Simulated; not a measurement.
# GaP: tests of the settings, part 2 of 4

Aim, for GaP: test the fraction of exact exchange in HSE06, then see how the k mesh of HSE06 moves the results.

DFT PBE, scalar-relativistic, plane waves, PAW for the base; runs at other levels say so in their headings and inputs. Earlier steps stand in the parts before. Steps at another level of theory say so in their titles or inputs.

### Step 5. Fraction of exact exchange in HSE06 set to 0.35

input.yaml

```yaml
crystal:
  lattice:
    - [1.9430151755, 1.1218003346, 6.4308101003]
    - [-1.9430151755, 1.1218003346, 6.4308101003]
    - [0.0, -2.2436006692, 6.4308101003]
  atoms:
    - { symbol: Ga, position: [0.435372, 0.435372, 0.435372] }
    - { symbol: Ga, position: [0.564628, 0.564628, 0.564628] }
    - { symbol: P, position: [0.057389, 0.057389, 0.057389] }
    - { symbol: P, position: [0.942611, 0.942611, 0.942611] }
basis:
  ecutwfc: 420
kpoints:
  mp_grid: { grid: [6, 6, 6] }
hamiltonian:
  xc: { preset: hse06, exx: 0.35 }
scf:
  occupations: { method: gaussian, width: 0.02 }
output:
  forces: true
  stress: true
  eigenvalues: true
```

The run is started by

```
dft run input.yaml --threads 1 --pin off --max-ram 2560MiB --backend cpu --events-out ev --progress --plain --runs-dir out
```

The program printed:

```text
Warning: output.stress: scf.convergence.dr2_threshold = 1e-7 eV (the SCF's general default) is looser than the 4e-10 eV advised for a printed stress (1e-10 eV for each atom of the cell: 4). What an SCF threshold leaves in a stress goes as its square root, and in the free energy as the threshold itself, and one threshold admits the most on a small cell: of the crystals measured, under no hybrid functional and no lock of the moments, on runs that ended without the residual-converged pass, on stresses that held no estimate of that error, the worst erred by over 100 MPa in a component at 1e-7 eV an atom and by under 5 at 1e-10. Set scf.convergence.dr2_threshold to 4e-10 eV or tighter. The threshold is an SCF's pass mark: one that does not reach it within its budget of iterations ends unconverged, or closes short of it on a stop that the run arms, and scf.convergence.dr2_threshold's page says what that costs each kind of run
Warning: output.stress: scf.exx.energy_threshold = 1e-6 eV is looser than the 4e-8 eV advised for a stress under a hybrid functional (1e-8 eV for each atom of the cell: 4). Every SCF of the exchange loop can meet its threshold on dr2 while the loop round them stops early: no threshold on dr2 bounds what that leaves in the stress. Set scf.exx.energy_threshold to 4e-8 eV or tighter. The threshold is the loop's pass mark: a loop that does not reach it within its budget of cycles ends unconverged, and scf.exx.energy_threshold's page has the law
Warning: RAYON_NUM_THREADS=1 ignored (pool sized by the plan → 1); use --threads N
basis.fft_grid_basis auto: the FFT boxes are laid along the combinations [[1, 0, -1], [0, 1, -1], [0, 0, 1]] of the cell's own vectors, 3.886, 3.886 and 6.811 Å long. The dense box has 27×27×48 points. Along the cell's own vectors, as sized, it would have 48×48×48, 3.16 times as many. Of the 12 symmetry operations that the crystal satisfies within crystal.symmetry.tolerance (time reversal apart; of a slab, those that keep its plane) the dense box along the cell's own vectors carries 12, and the one as laid loses 8 of those. basis.fft_grid_basis: typed keeps the cell's own vectors: state it where this run's energies or levels are differenced outside the engine with another run's, or held beside a run that keeps those vectors.
Engine: dft, x86_64-unknown-linux-gnu
Pseudopotentials: kind: paw
Pseudopotential: Ga, paw, valence charge 13, recommended cutoff 420 eV (normal), Ga.paw
Pseudopotential: P, paw, valence charge 5, recommended cutoff 420 eV (normal), P.paw
Functional definition: unnamed
  parameter a_1 = 0.35
  parameter omega_1 = 0.20786987370883472/angstrom
  exchange = pbe_x + (-a_1)*pbe_x_sr(omega_1) + a_1*exact_x_sr(omega_1)
  correlation = pbe_c
Crystal: 4 atoms, lattice volume = 84.102 Å³
Basis set: ecut = 420 eV, 1677 PW (Γ), FFT grids on a1−a3, a2−a3, a3, exchange–correlation on 54×54×96 points (8 copies of the dense FFT grid, shifted against one another)
Bands: 22, of which v1, the nominal top of the filled ones, is band 18 counted from 1 (17 counted from 0)
Symmetry: 12 space group operations
Space group: R-3m (ITA 166), of the structure as read, at distance tolerance 4.4e-5 Å
k-points: 32 of 216
Non-local potential: Ga, projectors of the file, l = 0: 2, l = 1: 2, l = 2: 3, l = 3: 1
Non-local potential: P, projectors of the file, l = 0: 2, l = 1: 2, l = 2: 2
PAW form: soft (Blöchl's): semilocal exchange-correlation on the pseudo side does not see the compensation charge
PAW frozen core: Ga, regenerated for the run's functional, and the local potential with it (the file was generated under x = pbe(κ = 0.804, μ = 0.2195149727645171), c = pbe(β = 0.06672455060314922))
PAW frozen core: P, regenerated for the run's functional, and the local potential with it (the file was generated under x = pbe(κ = 0.804, μ = 0.2195149727645171), c = pbe(β = 0.06672455060314922))
PAW one-centre angular grid: Ga, 590 points (default); XC on 64 Gauss nodes
PAW one-centre angular grid: P, 110 points (default); XC on 64 Gauss nodes
Initial density: superposition of atomic densities (neutral atoms: chi_scale 0, normalization atom), corrected by the library's trained network
Initial wavefunctions: pseudopotential atomic-orbital guess
Functional: x = pbe(κ = 0.804, μ = 0.2195149727645171), c = pbe(β = 0.06672455060314922), warm-up for x = pbe(κ = 0.804, μ = 0.2195149727645171) + 0.35 (exact − pbe) at short range (hse, ω = 0.20786987370883472 Å⁻¹), c = pbe(β = 0.06672455060314922)
SCF iter   1: F=—  HF=-9078.582609 eV  |F-HF|=—  |Δ(HF+E_count)|=         —  Δρ=2.82e-3  dr2=2.32e-2  ethr=1.77e-3  ⟨swp⟩=8.4  Hψ=3133  notcnv=0
preconditioner: auto → none  [insulator: Δε(μ)=0.791 eV  Ē_g=13.642 eV  σ=0.020 eV  W_gap=1.00  n_scr=22 (ndim 8)  ℏωp=24.3 eV  f_vac=0.016  D(μ)=0.00/eV (n_scr^D=0)]
SCF iter   2: F=—  HF=-9078.581842 eV  |F-HF|=—  |Δ(HF+E_count)|=   7.67e-4  Δρ=2.00e-3  dr2=1.70e-2  ethr=6.44e-5  ⟨swp⟩=5.4  Hψ=2102  notcnv=0  defer=21
iter 3 solved again at ethr=4.23e-7 eV; its pass at ethr=4.73e-5 eV (dr2=1.52e-4 eV) is discarded
SCF iter   3: F=—  HF=-9078.577834 eV  |F-HF|=—  |Δ(HF+E_count)|=   4.01e-3  Δρ=4.60e-4  dr2=1.54e-4  ethr=4.23e-7  ⟨swp⟩=4.1  Hψ=3951  notcnv=0  defer=2
SCF iter   4: F=-9078.578015 eV  HF=-9078.577982 eV  |F-HF|=3.27e-5  |Δ(HF+E_count)|=   1.48e-4  Δρ=1.64e-4  dr2=1.48e-5  ethr=4.23e-7  ⟨swp⟩=3.1  Hψ=1548  notcnv=0  defer=1
SCF 1 stopped early in 4 iterations: F = -9078.578015 eV  dr2 = 1.48e-5
Initial density: handed on by an earlier stage of this run
Initial wavefunctions: those handed on with the density
Functional: x = pbe(κ = 0.804, μ = 0.2195149727645171) + 0.35 (exact − pbe) at short range (hse, ω = 0.20786987370883472 Å⁻¹), c = pbe(β = 0.06672455060314922)
Exchange kernel: α = 0.3500, screened, ω = 0.2079 Å⁻¹, Wigner–Seitz truncation, v(0) = 1046.7011 eV·Å³, q-mesh 6×6×6, nearest image of the exchange supercell L = 23.32 Å, pair-density grid 24×24×45, without the augmentation charges, whose exchange is taken in its separable form by FFT convolution over the k-point mesh (the finest that the files' search goes to), smooth part of the exact exchange by density-matrix convolution
Frozen-core exchange: fock
SCF iter   1: F=—  HF=-9081.496562 eV  |F-HF|=—  |Δ(HF+E_count)|=         —  Δρ=1.67e-2  dr2=9.89e-2  ethr=4.10e-7  ⟨swp⟩=9.2  Hψ=4148  notcnv=0
preconditioner: auto → none  [insulator: Δε(μ)=1.661 eV  Ē_g=17.338 eV  σ=0.020 eV  W_gap=1.00  n_scr=22 (ndim 8)  ℏωp=24.3 eV  f_vac=0.011  D(μ)=0.00/eV (n_scr^D=0)]
SCF iter   2: F=—  HF=-9081.443733 eV  |F-HF|=—  |Δ(HF+E_count)|=   5.28e-2  Δρ=3.41e-3  dr2=1.24e-2  ethr=4.10e-7  ⟨swp⟩=5.0  Hψ=3234  notcnv=0
SCF iter   3: F=—  HF=-9081.482023 eV  |F-HF|=—  |Δ(HF+E_count)|=   3.83e-2  Δρ=4.63e-3  dr2=6.79e-3  ethr=4.10e-7  ⟨swp⟩=5.0  Hψ=3126  notcnv=0
SCF iter   4: F=—  HF=-9081.481003 eV  |F-HF|=—  |Δ(HF+E_count)|=   1.02e-3  Δρ=1.62e-3  dr2=9.36e-4  ethr=4.10e-7  ⟨swp⟩=4.0  Hψ=2399  notcnv=0
SCF iter   5: F=—  HF=-9081.482818 eV  |F-HF|=—  |Δ(HF+E_count)|=   1.82e-3  Δρ=6.12e-4  dr2=1.56e-4  ethr=4.10e-7  ⟨swp⟩=4.0  Hψ=2578  notcnv=0
SCF iter   6: F=-9081.482737 eV  HF=-9081.482741 eV  |F-HF|=3.27e-6  |Δ(HF+E_count)|=   7.78e-5  Δρ=4.80e-5  dr2=1.25e-5  ethr=3.68e-7  ⟨swp⟩=3.0  Hψ=1711  notcnv=0
SCF 2 stopped early in 6 iterations: F = -9081.482737 eV  dr2 = 1.25e-5
  Residual-converged pass: ⟨swp⟩=4.8  Hψ=2267  notcnv=0  max |occ|·‖R‖ = 6.6e-6 eV (tolerance 6.7e-6 eV)  dr2=1.27e-5  dr2_onsite=1.83e-7  max |Δocc| = 0.0e0
hybrid outer 1: dexx = +4.969e-2 eV, tail = 2.05e-4 eV
Exchange kernel: α = 0.3500, screened, ω = 0.2079 Å⁻¹, Wigner–Seitz truncation, v(0) = 1046.7011 eV·Å³, q-mesh 6×6×6, nearest image of the exchange supercell L = 23.32 Å, pair-density grid 24×24×45, without the augmentation charges, whose exchange is taken in its separable form by FFT convolution over the k-point mesh (the finest that the files' search goes to), smooth part of the exact exchange by density-matrix convolution
Frozen-core exchange: fock
SCF iter   1: F=—  HF=-9081.482153 eV  |F-HF|=—  |Δ(HF+E_count)|=         —  Δρ=9.84e-5  dr2=1.33e-5  ethr=2.84e-6  ⟨swp⟩=5.3  Hψ=1702  notcnv=0
preconditioner: auto → none  [insulator: Δε(μ)=1.731 eV  Ē_g=17.067 eV  σ=0.020 eV  W_gap=1.00  n_scr=22 (ndim 8)  ℏωp=24.3 eV  f_vac=0.011  D(μ)=0.00/eV (n_scr^D=0)]
SCF iter   2: F=—  HF=-9081.482153 eV  |F-HF|=—  |Δ(HF+E_count)|=   5.82e-7  Δρ=4.54e-5  dr2=2.84e-6  ethr=2.73e-8  ⟨swp⟩=3.9  Hψ=1858  notcnv=0
SCF iter   3: F=—  HF=-9081.482161 eV  |F-HF|=—  |Δ(HF+E_count)|=   8.36e-6  Δρ=2.86e-5  dr2=1.06e-6  ethr=3.55e-9  ⟨swp⟩=4.2  Hψ=2115  notcnv=0  defer=1
SCF iter   4: F=—  HF=-9081.482161 eV  |F-HF|=—  |Δ(HF+E_count)|=   3.09e-7  Δρ=3.63e-6  dr2=8.33e-8  ethr=2.55e-9  ⟨swp⟩=3.0  Hψ=1431  notcnv=0
SCF iter   5: F=—  HF=-9081.482161 eV  |F-HF|=—  |Δ(HF+E_count)|=   3.89e-7  Δρ=5.10e-6  dr2=3.50e-8  ethr=4.79e-11  ⟨swp⟩=5.1  Hψ=2703  notcnv=0  defer=1
SCF iter   6: F=—  HF=-9081.482161 eV  |F-HF|=—  |Δ(HF+E_count)|=   1.35e-8  Δρ=1.06e-6  dr2=6.76e-9  ethr=4.79e-11  ⟨swp⟩=3.0  Hψ=1790  notcnv=0
SCF iter   7: F=—  HF=-9081.482161 eV  |F-HF|=—  |Δ(HF+E_count)|=   2.77e-8  Δρ=1.67e-6  dr2=4.02e-9  ethr=4.51e-12  ⟨swp⟩=4.7  Hψ=2593  notcnv=0  defer=5
SCF iter   8: F=-9081.482161 eV  HF=-9081.482161 eV  |F-HF|=1.02e-10  |Δ(HF+E_count)|=   1.39e-9  Δρ=2.49e-7  dr2=3.83e-10  ethr=4.51e-12  ⟨swp⟩=3.1  Hψ=1499  notcnv=0  defer=1
SCF 3 converged in 8 iterations: F = -9081.482161 eV  dr2 = 3.83e-10
  Residual-converged pass: ⟨swp⟩=2.9  Hψ=1745  notcnv=0  max |occ|·‖R‖ = 6.3e-7 eV (tolerance 6.3e-7 eV)  dr2=3.80e-10  dr2_onsite=5.74e-11  max |Δocc| = 0.0e0
hybrid outer 2: dexx = +1.143e-5 eV, tail = 2.05e-7 eV, Δε = 7.13e-3 eV (about 2.61e-4 eV left of the loop's levels), ΔF = 8.94e-3 eV/Å (tail 1.86e-3)
Exchange kernel: α = 0.3500, screened, ω = 0.2079 Å⁻¹, Wigner–Seitz truncation, v(0) = 1046.7011 eV·Å³, q-mesh 6×6×6, nearest image of the exchange supercell L = 23.32 Å, pair-density grid 24×24×45, without the augmentation charges, whose exchange is taken in its separable form by FFT convolution over the k-point mesh (the finest that the files' search goes to), smooth part of the exact exchange by density-matrix convolution
Frozen-core exchange: fock
SCF iter   1: F=—  HF=-9081.482161 eV  |F-HF|=—  |Δ(HF+E_count)|=         —  Δρ=6.26e-6  dr2=2.16e-8  ethr=2.85e-9  ⟨swp⟩=6.8  Hψ=1788  notcnv=0
preconditioner: auto → none  [insulator: Δε(μ)=1.732 eV  Ē_g=17.066 eV  σ=0.020 eV  W_gap=1.00  n_scr=22 (ndim 8)  ℏωp=24.3 eV  f_vac=0.011  D(μ)=0.00/eV (n_scr^D=0)]
SCF iter   2: F=—  HF=-9081.482161 eV  |F-HF|=—  |Δ(HF+E_count)|=   4.63e-9  Δρ=1.06e-6  dr2=2.56e-9  ethr=4.63e-11  ⟨swp⟩=4.0  Hψ=2049  notcnv=0
SCF iter   3: F=-9081.482161 eV  HF=-9081.482161 eV  |F-HF|=1.00e-9  |Δ(HF+E_count)|=   1.04e-8  Δρ=8.39e-7  dr2=9.85e-10  ethr=1.69e-12  ⟨swp⟩=4.8  Hψ=2499  notcnv=0  defer=5
SCF 4 converged in 3 iterations: F = -9081.482161 eV  dr2 = 9.85e-10
  Residual-converged pass: ⟨swp⟩=2.0  Hψ=1024  notcnv=0  max |occ|·‖R‖ = 9.9e-7 eV (tolerance 1.0e-6 eV)  dr2=9.86e-10  dr2_onsite=3.71e-10  max |Δocc| = 0.0e0
hybrid outer 3: dexx = +1.208e-8 eV, tail = 2.90e-9 eV, Δε = 1.96e-4 eV (about 3.03e-5 eV left of the loop's levels), ΔF = 6.48e-4 eV/Å (tail 2.06e-4)
hybrid SCF converged: 3 outer / 17 inner (+4 warm-up), last move |dexx| = 1.21e-8 eV, tail = 2.90e-9 eV
Stability not checked: this state was not tested for a lower state beside it, because the functional holds exact exchange (a hybrid, or Hartree-Fock), whose exchange loop this test does not read (fock_operator; see scf.lower_state_search)
Free energy (F): -9081.482161 eV
Frozen-core exchange: fock
Harris-Foulkes:  -9081.482161 eV  (|F-HF|=1.00e-9)
Internal energy: -9081.482161 eV  (E = F + TS)
E sigma→0 (E₀):  -9081.482161 eV
Fermi energy:    7.235672 eV
--- Per-component energies (eV) ---
  E_band       = -230.842826
  E_kinetic    = 368.421808
  E_local      = -4527.446759  (includes V_loc(G=0)·N_el)
  E_nonlocal   = 918.202913
  E_hartree    = 2102.381312
  E_xc         = -191.068028
  E_vxc        = -172.865379  (∫ρ·V_xc dr)
  E_exx        = -157.383267  (= α·E_x^exact, valence–valence)
  E_paw        = -5034.682341  (= ΣΔE_a)
  E_vpaw       = -707.151551  (= ΣTr[D̂ρ^β])
  E_aug_tail   = -0.000216  (compensation charges beyond the density's cutoff)
  E_ewald      = -2559.976375
  E_core_change = 0.068791  (= ΣΔE_core)
  E_smearing   = -0.000000  (= −TS)
  E_closure    = 0.000000  (closes the sum)
  Σ components = -9081.482161   (vs F -9081.482161, Δ=0.00e0)
--- Forces (eV/Å), atoms counted from 1 ---
  atom   1  Ga     0.00000000     0.00000000    -0.02418464
  atom   2  Ga    -0.00000000    -0.00000000     0.02418464
  atom   3  P     -0.00000000     0.00000000    -0.10650428
  atom   4  P      0.00000000    -0.00000000     0.10650428
  max |Σ_I F_I| component: 2.78e-17 eV/Å
--- Stress (GPa, compression-positive) ---
       -2.403462       0.000000       0.000000
        0.000000      -2.403462       0.000000
        0.000000       0.000000      -2.510916
  P = ⅓ Tr σ = -2.4393 GPa (-24.393 kbar)
--- Band table (eV; the first three rows and the last of 32) ---
  k-point 0: bands = ["-11.9562", "-11.8506", "-11.8506", "-11.8381", "-11.8381", "-11.7799", "-11.7799", "-11.6564", "-11.6564", "-11.6202", "-8.6283", "-5.5420", "-1.6468", "4.3595", "4.3595", "6.1804", "6.3695", "6.3695", "8.5937", "9.2484", "10.3663", "11.2686"]
  k-point 1: bands = ["-11.9514", "-11.8679", "-11.8473", "-11.8473", "-11.8286", "-11.7831", "-11.7750", "-11.6625", "-11.6578", "-11.6055", "-8.3369", "-5.2540", "-1.4480", "2.7850", "4.0017", "4.2718", "5.6854", "5.7307", "9.7793", "10.0719", "10.3114", "12.0077"]
  k-point 2: bands = ["-11.9423", "-11.9015", "-11.8624", "-11.8428", "-11.8097", "-11.7905", "-11.7630", "-11.6710", "-11.6605", "-11.5811", "-7.6140", "-4.5135", "-1.3957", "1.3135", "1.5893", "3.4242", "4.4488", "4.8186", "9.2870", "10.1581", "10.9927", "12.3351"]
  k-point 31: bands = ["-11.9558", "-11.8486", "-11.8486", "-11.8401", "-11.8401", "-11.7811", "-11.7811", "-11.6552", "-11.6552", "-11.6221", "-8.3946", "-6.3355", "0.7923", "2.3445", "4.4618", "4.4618", "6.1125", "6.1125", "8.6196", "10.0308", "11.4577", "11.4577"]
```

Run time: 1.7 min. Hardware: 1 thread of Intel Xeon 6975P-C (Granite Rapids), shared host; peak memory 2.4 GiB.

Result: -2270.3705 eV/atom at zero smearing, pressure -2.44 GPa, largest force 0.107 eV/Å and a gap of 1.73 eV on the mesh.

(Part 2 of 4 ends here.)
